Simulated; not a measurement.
# BGePH (doublet): one geometry, many settings at a displaced geometry (v1)

What do other methods and options give for BGePH (doublet) at this geometry, and how long do they take?

The runs use an electronic-structure code, Gaussian basis; the settings change from run to run.

28 further runs of the same task are left out: 11 that didn't finish, 17 set aside as unsound or not needed. Runs told in other sessions of the task aren't counted.

## Step 1: The system

The geometry is a PBE0/def2-TZVP stationary point (not a proven minimum) with its atoms shifted at random (size 0.040 Å). No spin-orbit coupling is included. The filled d shell of Ge may be among the frozen orbitals whatever the setting's name suggests.

4 atoms, charge 0, spin multiplicity 2.

Atoms are counted from 1 here; the program's logs count them from 0.

Bond lengths: B1–Ge2 1.923 Å, B1–H4 1.154 Å, Ge2–P3 2.077 Å. Angles: Ge2–B1–H4 149.6°, B1–Ge2–P3 167.6°.

Coordinates:

```xyz
4
BGeHP
B     0.0024   -0.2458    1.1954
Ge    0.0015    0.0879   -0.6985
P     0.0495    0.0031   -2.7734
H    -0.0534    0.1548    2.2766
```

## Step 2: CCSD(T) on UHF/cc-pVDZ

Input file in.yaml:

```yaml
crystal:
  periodic: [false, false, false]
  atoms:
    - {symbol: B, position_ang: [0.002355, -0.245811, 1.195368]}
    - {symbol: Ge, position_ang: [0.001522, 0.087941, -0.698541]}
    - {symbol: P, position_ang: [0.049478, 0.003100, -2.773398]}
    - {symbol: H, position_ang: [-0.053356, 0.154770, 2.276572]}
basis:
  gaussian: {orbitals: cc-pVDZ}
magnetization: {spin_polarized: true, initial_magnetization: 1}
hamiltonian: {pseudopotentials: {relativity: scalar}}
correlation: {method: ccsd_t, electrons: outside_noble_gas}
scf: {lower_state_search: off}
```

Command:

```sh
dft run in.yaml --threads 1 --pin off --events-out ev --progress --plain --max-ram 2393MiB
```

The program printed (excerpt; [...] marks lines left out):

```text
Functional definition: HF
  name "HF"
  cite "Fock, Z. Phys. 61, 126 (1930) doi:10.1007/BF01340294"
  parent pbe
[...]
698 factors; integrals over basis functions are off by at most 1.2e-3 eV
[...]
mean field -66915.14355082 eV, -2459.0861687794 hartree, gradient 2.5e-6 eV, S^2 1.764120; 0 other end points of the search recorded, 0 dependent functions left out
20 core orbitals not correlated: weight in the atoms' cores, before any rotation towards them, 0.998 or more for the frozen orbitals, at most 0.001 for the correlated occupied ones
reference -66915.14355082 eV, -2459.0861687794 hartree; 7, 6 occupied and 37, 38 virtual orbitals, 698 factors
second order -5.78538020 eV of doubles, -0.00000000 eV of singles
cycle   1  -6.53667908 eV  change   -7.5e-1 eV  update   1.2e-1
[...]
cycle  18  -7.34947016 eV  change    6.2e-6 eV  update   9.0e-6
perturbative correction -0.43872556 eV, -0.0161228671 hartree
Total energy: -66922.93174654 eV, -2459.3723796931 hartree
Relativity: scalar
Checks for a lower state left out: stability, starts, cluster_reference, orbital_swaps, neighbouring_geometries, increment
```

It took 3.6 s on 1 thread of Arm Neoverse V1, shared host.

From the report: ⟨S²⟩ of the determinant 1.764 (pure doublet: 0.75); correlation -7.7882 eV; T1 0.081; largest double amplitude 0.13. The determinant of CCSD(T) (⟨S²⟩ 1.76) is far from a pure spin state, so its energy mixes those of several spin states; high orders of coupled cluster remove much of that, low ones don't.

## Step 3: MP2 on ROHF/def2-SVP

Input file in.yaml:

```yaml
crystal:
  periodic: [false, false, false]
  atoms:
    - {symbol: B, position_ang: [0.002355, -0.245811, 1.195368]}
    - {symbol: Ge, position_ang: [0.001522, 0.087941, -0.698541]}
    - {symbol: P, position_ang: [0.049478, 0.003100, -2.773398]}
    - {symbol: H, position_ang: [-0.053356, 0.154770, 2.276572]}
basis:
  gaussian: {orbitals: def2-SVP}
magnetization: {spin_polarized: false, initial_magnetization: 1}
hamiltonian: {pseudopotentials: {relativity: scalar}}
correlation: {method: mp2, electrons: outside_noble_gas}
accuracy: high
scf: {lower_state_search: light}
```

The command is unchanged.

The program printed (excerpt; [...] marks lines left out):

```text
Functional definition: HF
  name "HF"
  cite "Fock, Z. Phys. 61, 126 (1930) doi:10.1007/BF01340294"
  parent pbe
[...]
1238 factors; integrals over basis functions are off by at most 4.7e-9 eV
[...]
mean field -66904.91400452 eV, -2458.7102398866 hartree, gradient 3.5e-8 eV, S^2 0.750000; 8 other end points of the search recorded, 0 dependent functions left out
[...]
unrestricted determinant -66905.77273741 eV, -2458.7417977381 hartree, S^2 1.7718
20 core orbitals not correlated: weight in the atoms' cores, before any rotation towards them, 0.999 or more for the frozen orbitals, at most 0.001 for the correlated occupied ones
reference -66904.91400452 eV, -2458.7102398866 hartree; 7, 6 occupied and 42, 43 virtual orbitals, 1238 factors
second order -7.26262423 eV of doubles, -0.04996817 eV of singles
Total energy: -66912.22659691 eV, -2458.9789727004 hartree
Relativity: scalar
```

Run time: 11 s. Hardware: 1 thread of Arm Neoverse V1, shared host.

## Step 4: CCSD(T) on ROHF/cc-pVDZ

Changes to in.yaml since step 3:

```diff
@@ -8,7 +8,4 @@
 basis:
-  gaussian: {orbitals: def2-SVP}
+  gaussian: {orbitals: cc-pVDZ}
 magnetization: {spin_polarized: false, initial_magnetization: 1}
-hamiltonian: {pseudopotentials: {relativity: scalar}}
-correlation: {method: mp2, electrons: outside_noble_gas}
-accuracy: high
-scf: {lower_state_search: light}
+correlation: {method: ccsd_t, electrons: valence}
```

The command is unchanged.

The program printed (excerpt; [...] marks lines left out):

```text
Functional definition: HF
  name "HF"
  cite "Fock, Z. Phys. 61, 126 (1930) doi:10.1007/BF01340294"
  parent pbe
[...]
697 factors; integrals over basis functions are off by at most 1.2e-3 eV
[...]
mean field -66428.51608578 eV, -2441.2029392871 hartree, gradient 1.7e-6 eV, S^2 0.750000; 13 other end points of the search recorded, 0 dependent functions left out
[...]
determinant -66428.51608578 eV, -2441.2029392871 hartree, with singles and doubles -66437.21594949 eV, -2441.5226533815 hartree
determinant -66428.17950325 eV, -2441.1905701073 hartree, with singles and doubles -66436.91522359 eV, -2441.5116019083 hartree
determinant -66428.15914007 eV, -2441.1898217741 hartree, with singles and doubles -66437.15363627 eV, -2441.5203634126 hartree
determinant -66428.10783925 eV, -2441.1879365037 hartree, with singles and doubles -66437.19865583 eV, -2441.5220178511 hartree
[...]
determinant -66428.17950325 eV, -2441.1905701073 hartree, with singles and doubles -66436.92596293 eV, -2441.5119965717 hartree
determinant -66428.15914007 eV, -2441.1898217741 hartree, with singles and doubles -66437.20033340 eV, -2441.5220795005 hartree
determinant -66428.10783925 eV, -2441.1879365037 hartree, with singles and doubles -66437.20663838 eV, -2441.5223112045 hartree
[...]
unrestricted determinant -66429.35213840 eV, -2441.2336636541 hartree, S^2 1.7564
15 core orbitals not correlated: weight in the atoms' cores, before any rotation towards them, 1.000 or more for the frozen orbitals, at most 0.000 for the correlated occupied ones
reference -66428.51608578 eV, -2441.2029392871 hartree; 12, 11 occupied and 37, 38 virtual orbitals, 697 factors
second order -7.82542761 eV of doubles, -0.05288109 eV of singles
cycle   1  -8.71366399 eV  change    2.3e-6 eV  update   8.7e-6
perturbative correction -0.58435493 eV, -0.0214746476 hartree
Total energy: -66437.81410470 eV, -2441.5446351799 hartree
```

Wall time 64 s (1 thread of Arm Neoverse V1, shared host).

From the report: correlation -9.2980 eV; T1 0.044; largest double amplitude 0.14.

## Step 5: HF (UHF)/cc-pVDZ

Changes to in.yaml since step 4:

```diff
@@ -8,4 +8,5 @@
 basis:
-  gaussian: {orbitals: cc-pVDZ}
-magnetization: {spin_polarized: false, initial_magnetization: 1}
-correlation: {method: ccsd_t, electrons: valence}
+  gaussian: {orbitals: cc-pVDZ, fitting: {mean_field: def2-universal-jkfit}}
+magnetization: {spin_polarized: true, initial_magnetization: 1}
+hamiltonian: {xc: hf}
+output: {orbitals: {seedname: orbitals}}
```

The command is unchanged.

The program printed (excerpt; [...] marks lines left out):

```text
Functional definition: HF
  name "HF"
  cite "Fock, Z. Phys. 61, 126 (1930) doi:10.1007/BF01340294"
  parent pbe
[...]
487 factors; integrals over basis functions are off by at most 2.3e-1 eV
[...]
mean field -66429.35019250 eV, -2441.2335921435 hartree, gradient 9.4e-6 eV, S^2 1.756516; 7 other end points of the search recorded, 0 dependent functions left out
reference -66429.35019250 eV, -2441.2335921435 hartree; 27, 26 occupied and 37, 38 virtual orbitals, 487 factors
Total energy: -66429.35019250 eV, -2441.2335921435 hartree
```

Wall time 11 s (1 thread of Arm Neoverse V1, shared host).

From the report: ⟨S²⟩ of the determinant 1.757 (pure doublet: 0.75). The determinant of HF (⟨S²⟩ 1.76) is far from a pure spin state, so its energy mixes those of several spin states; that is harmless only where they are near-degenerate.

## Step 6: CISD/cc-pVDZ

Input file in.yaml:

```yaml
crystal:
  periodic: [false, false, false]
  atoms:
    - {symbol: B, position_ang: [0.002355, -0.245811, 1.195368]}
    - {symbol: Ge, position_ang: [0.001522, 0.087941, -0.698541]}
    - {symbol: P, position_ang: [0.049478, 0.003100, -2.773398]}
    - {symbol: H, position_ang: [-0.053356, 0.154770, 2.276572]}
basis:
  gaussian: {orbitals: cc-pVDZ}
magnetization: {spin_polarized: false, initial_magnetization: 1}
correlation: {active_space: {ras: {orbitals: [11, 1, 37], electrons: 23, max_holes: 2, max_particles: 2}, fixed_orbitals: true}}
accuracy: high
```

Same command.

The program printed (excerpt; [...] marks lines left out):

```text
Functional definition: HF
  name "HF"
  cite "Fock, Z. Phys. 61, 126 (1930) doi:10.1007/BF01340294"
  parent pbe
[...]
1270 factors; integrals over basis functions are off by at most 4.4e-9 eV
[...]
mean field -66428.51618498 eV, -2441.2029429324 hartree, gradient 2.8e-8 eV, S^2 0.750000; 8 other end points of the search recorded, 0 dependent functions left out
reference -66428.51618498 eV, -2441.2029429324 hartree; 27, 26 occupied and 37, 38 virtual orbitals, 1270 factors
state -66436.04417764 eV, -2441.4795915603 hartree
Total energy: -66436.04417764 eV, -2441.4795915603 hartree
```

It took 2 min on 1 thread of Arm Neoverse V1, shared host; peak memory 0.3 GiB.

From the report: 424,957 determinants.

## Step 7: BCCD(T) on ROHF/cc-pVDZ

Changes to in.yaml since step 6:

```diff
@@ -10,3 +10,4 @@
 magnetization: {spin_polarized: false, initial_magnetization: 1}
-correlation: {active_space: {ras: {orbitals: [11, 1, 37], electrons: 23, max_holes: 2, max_particles: 2}, fixed_orbitals: true}}
+hamiltonian: {pseudopotentials: {relativity: scalar}}
+correlation: {method: bccd_t, electrons: outside_noble_gas}
 accuracy: high
```

Launched as before.

The program printed (excerpt; [...] marks lines left out):

```text
Functional definition: HF
  name "HF"
  cite "Fock, Z. Phys. 61, 126 (1930) doi:10.1007/BF01340294"
  parent pbe
[...]
1272 factors; integrals over basis functions are off by at most 4.4e-9 eV
[...]
mean field -66914.29294198 eV, -2459.0549094809 hartree, gradient 3.0e-8 eV, S^2 0.750000; 13 other end points of the search recorded, 0 dependent functions left out
[...]
determinant -66914.29294198 eV, -2459.0549094809 hartree, with singles and doubles -66922.46547561 eV, -2459.3552445525 hartree
determinant -66913.95120398 eV, -2459.0423508412 hartree, with singles and doubles -66922.16275963 eV, -2459.3441199452 hartree
determinant -66913.94145601 eV, -2459.0419926100 hartree, with singles and doubles -66922.40264786 eV, -2459.3529356751 hartree
determinant -66913.88597842 eV, -2459.0399538460 hartree, with singles and doubles -66922.44902545 eV, -2459.3546400202 hartree
[...]
determinant -66913.94145601 eV, -2459.0419926100 hartree, with singles and doubles -66922.44962566 eV, -2459.3546620774 hartree
determinant -66913.88597842 eV, -2459.0399538460 hartree, with singles and doubles -66922.45581380 eV, -2459.3548894872 hartree
[...]
unrestricted determinant -66915.14364724 eV, -2459.0861723225 hartree, S^2 1.7641
20 core orbitals not correlated: weight in the atoms' cores, before any rotation towards them, 0.999 or more for the frozen orbitals, at most 0.001 for the correlated occupied ones
reference -66914.29294198 eV, -2459.0549094809 hartree; 7, 6 occupied and 37, 38 virtual orbitals, 1272 factors
second order -7.26677520 eV of doubles, -0.05263196 eV of singles
cycle   1  -8.09176058 eV  change    9.4e-2 eV  update   5.1e-2
[...]
cycle  53  -8.14781575 eV  change  -4.8e-10 eV  update   1.4e-9
perturbative correction -0.58977451 eV, -0.0216738135 hartree
Total energy: -66923.03053223 eV, -2459.3760100002 hartree
Relativity: scalar
```

Wall time 69 s (1 thread of Arm Neoverse V1, shared host); peak memory 0.32 GiB.

From the report: correlation -8.7376 eV; largest double amplitude 0.14.

## Step 8: MP2 on UHF/cc-pVDZ

Changes to in.yaml since step 7:

```diff
@@ -9,5 +9,4 @@
   gaussian: {orbitals: cc-pVDZ}
-magnetization: {spin_polarized: false, initial_magnetization: 1}
-hamiltonian: {pseudopotentials: {relativity: scalar}}
-correlation: {method: bccd_t, electrons: outside_noble_gas}
-accuracy: high
+magnetization: {spin_polarized: true, initial_magnetization: 1}
+correlation: {method: mp2, electrons: outside_noble_gas}
+output: {forces: true}
```

The command is unchanged.

The program printed (excerpt; [...] marks lines left out):

```text
Functional definition: HF
  name "HF"
  cite "Fock, Z. Phys. 61, 126 (1930) doi:10.1007/BF01340294"
  parent pbe
[...]
697 factors; integrals over basis functions are off by at most 1.2e-3 eV
[...]
mean field -66429.35213840 eV, -2441.2336636541 hartree, gradient 2.7e-6 eV, S^2 1.756424; 12 other end points of the search recorded, 0 dependent functions left out
20 core orbitals not correlated: weight in the atoms' cores, before any rotation towards them, 0.998 or more for the frozen orbitals, at most 0.001 for the correlated occupied ones
reference -66429.35213840 eV, -2441.2336636541 hartree; 7, 6 occupied and 37, 38 virtual orbitals, 697 factors
second order -5.78395371 eV of doubles, -0.00000000 eV of singles
[...]
Total energy: -66435.13609211 eV, -2441.4462200324 hartree
Atom 0 at     0.002355    -0.245811     1.195368 Å, force     0.055795    -0.425218    -0.911341 eV/Å
Atom 1 at     0.001522     0.087941    -0.698541 Å, force    -0.002197     0.070487    -0.175334 eV/Å
Atom 2 at     0.049478     0.003100    -2.773398 Å, force     0.000162    -0.023408     0.056269 eV/Å
Atom 3 at    -0.053356     0.154770     2.276572 Å, force    -0.053760     0.378139     1.030406 eV/Å
Dipole moment:    -0.011315     0.044766     0.370853 e Å
```

Run time: 12 s. Hardware: 1 thread of Arm Neoverse V1, shared host.

From the report: ⟨S²⟩ of the determinant 1.756 (pure doublet: 0.75). The determinant of MP2 (⟨S²⟩ 1.76) is far from a pure spin state, so its energy mixes those of several spin states; that is harmless only where they are near-degenerate.

## Step 9: MP2 on ROHF/cc-pVDZ

Changes to in.yaml since step 8:

```diff
@@ -8,5 +8,5 @@
 basis:
-  gaussian: {orbitals: cc-pVDZ}
-magnetization: {spin_polarized: true, initial_magnetization: 1}
-correlation: {method: mp2, electrons: outside_noble_gas}
-output: {forces: true}
+  gaussian: {orbitals: cc-pVDZ, fitting: {mean_field: def2-universal-jkfit}}
+magnetization: {spin_polarized: false, initial_magnetization: 1}
+correlation: {method: mp2, electrons: valence}
+scf: {lower_state_search: full}
```

Same command.

The program printed (excerpt; [...] marks lines left out):

```text
Functional definition: HF
  name "HF"
  cite "Fock, Z. Phys. 61, 126 (1930) doi:10.1007/BF01340294"
  parent pbe
[...]
487 factors; integrals over basis functions are off by at most 2.3e-1 eV
[...]
mean field -66428.51389648 eV, -2441.2028588318 hartree, gradient 3.0e-6 eV, S^2 0.750000; 14 other end points of the search recorded, 0 dependent functions left out
unrestricted determinant -66429.35019249 eV, -2441.2335921431 hartree, S^2 1.7565
15 core orbitals not correlated: weight in the atoms' cores, before any rotation towards them, 1.000 or more for the frozen orbitals, at most 0.000 for the correlated occupied ones
reference -66428.51389648 eV, -2441.2028588318 hartree; 12, 11 occupied and 37, 38 virtual orbitals, 487 factors
second order -7.82381381 eV of doubles, -0.05287741 eV of singles
Total energy: -66436.39058769 eV, -2441.4923218948 hartree
```

Run time: 12 s. Hardware: 1 thread of Arm Neoverse V1, shared host.

## Step 10: CCSD on UHF/6-31G

Input file in.yaml:

```yaml
crystal:
  periodic: [false, false, false]
  atoms:
    - {symbol: B, position_ang: [0.002355, -0.245811, 1.195368]}
    - {symbol: Ge, position_ang: [0.001522, 0.087941, -0.698541]}
    - {symbol: P, position_ang: [0.049478, 0.003100, -2.773398]}
    - {symbol: H, position_ang: [-0.053356, 0.154770, 2.276572]}
basis:
  gaussian: {orbitals: 6-31G}
magnetization: {spin_polarized: true, initial_magnetization: 1}
correlation: {method: ccsd, electrons: valence}
accuracy: high
```

Launched as before.

The program printed (excerpt; [...] marks lines left out):

```text
Functional definition: HF
  name "HF"
  cite "Fock, Z. Phys. 61, 126 (1930) doi:10.1007/BF01340294"
  parent pbe
[...]
974 factors; integrals over basis functions are off by at most 3.9e-9 eV
[...]
mean field -66419.57107693 eV, -2440.8742162748 hartree, gradient 3.0e-8 eV, S^2 1.759416; 23 other end points of the search recorded, 0 dependent functions left out
determinant -66419.57107693 eV, -2440.8742162748 hartree, with singles and doubles -66427.77816634 eV, -2441.1758212479 hartree
determinant -66419.20461319 eV, -2440.8607489807 hartree, with singles and doubles -66427.43732178 eV, -2441.1632954412 hartree
determinant -66419.13348621 eV, -2440.8581351125 hartree, with singles and doubles -66427.74096136 eV, -2441.1744539900 hartree
determinant -66418.85411154 eV, -2440.8478682828 hartree, with singles and doubles -66427.39587629 eV, -2441.1617723476 hartree
[...]
determinant -66419.20461319 eV, -2440.8607489807 hartree, with singles and doubles -66427.51351354 eV, -2441.1660954368 hartree
determinant -66419.13348621 eV, -2440.8581351125 hartree, with singles and doubles -66427.81301273 eV, -2441.1771018289 hartree
determinant -66418.85411154 eV, -2440.8478682828 hartree, with singles and doubles -66427.47791318 eV, -2441.1647871477 hartree
determinant -66418.98827212 eV, -2440.8527985933 hartree, with singles and doubles -66427.84220529 eV, -2441.1781746358 hartree
15 core orbitals not correlated: weight in the atoms' cores, before any rotation towards them, 1.000 or more for the frozen orbitals, at most 0.000 for the correlated occupied ones
reference -66419.57107693 eV, -2440.8742162748 hartree; 12, 11 occupied and 26, 27 virtual orbitals, 974 factors
second order -7.28869441 eV of doubles, -0.00000000 eV of singles
cycle   1  -8.27027120 eV  change   -1.4e-6 eV  update   7.1e-6
[...]
cycle  28  -8.27026835 eV  change   -1.0e-9 eV  update  4.6e-10
Total energy: -66427.84134528 eV, -2441.1781430310 hartree
```

Run time: 65 s. Hardware: 1 thread of Arm Neoverse V1, shared host.

From the report: ⟨S²⟩ of the determinant 1.759 (pure doublet: 0.75); correlation -8.2703 eV; T1 0.072; largest double amplitude 0.18. The determinant of CCSD (⟨S²⟩ 1.76) is far from a pure spin state, so its energy mixes those of several spin states; that is harmless only where they are near-degenerate.

## Step 11: All runs side by side

```csv
level,correlated,functions,energy (eV),time
CCSD(T) on UHF/cc-pVDZ (relativity set),outside noble gas,64,-66922.9317,3.6 s
MP2 on ROHF/def2-SVP (relativity set),outside noble gas,69,-66912.2266,11 s
CCSD(T) on ROHF/cc-pVDZ,valence,64,-66437.8141,64 s
HF (UHF)/cc-pVDZ,,64,-66429.3502,11 s
CISD/cc-pVDZ,valence,64,-66436.0442,2 min
BCCD(T) on ROHF/cc-pVDZ (relativity set),outside noble gas,64,-66923.0305,69 s
MP2 on UHF/cc-pVDZ,outside noble gas,64,-66435.1361,12 s
MP2 on ROHF/cc-pVDZ,valence,64,-66436.3906,12 s
CCSD on UHF/6-31G,valence,53,-66427.8413,65 s
```

## Step 12: Summary of results

```
quantity                                           value
    runs                                               9
quickest  CCSD(T) on UHF/cc-pVDZ (relativity set), 3.6 s
 slowest                             CISD/cc-pVDZ, 2 min
```

In words: Total energies in different bases, with other cores or another treatment of relativity can't be set against each other. «valence» and «outside noble gas» are the program's key words; the logs give how many orbitals each freezes, and for Ga to Kr the 3d shell needn't follow the word's plain sense. CISD/cc-pVDZ took 33 times as long as CCSD(T) on UHF/cc-pVDZ (relativity set); the jobs differ in more than the method.
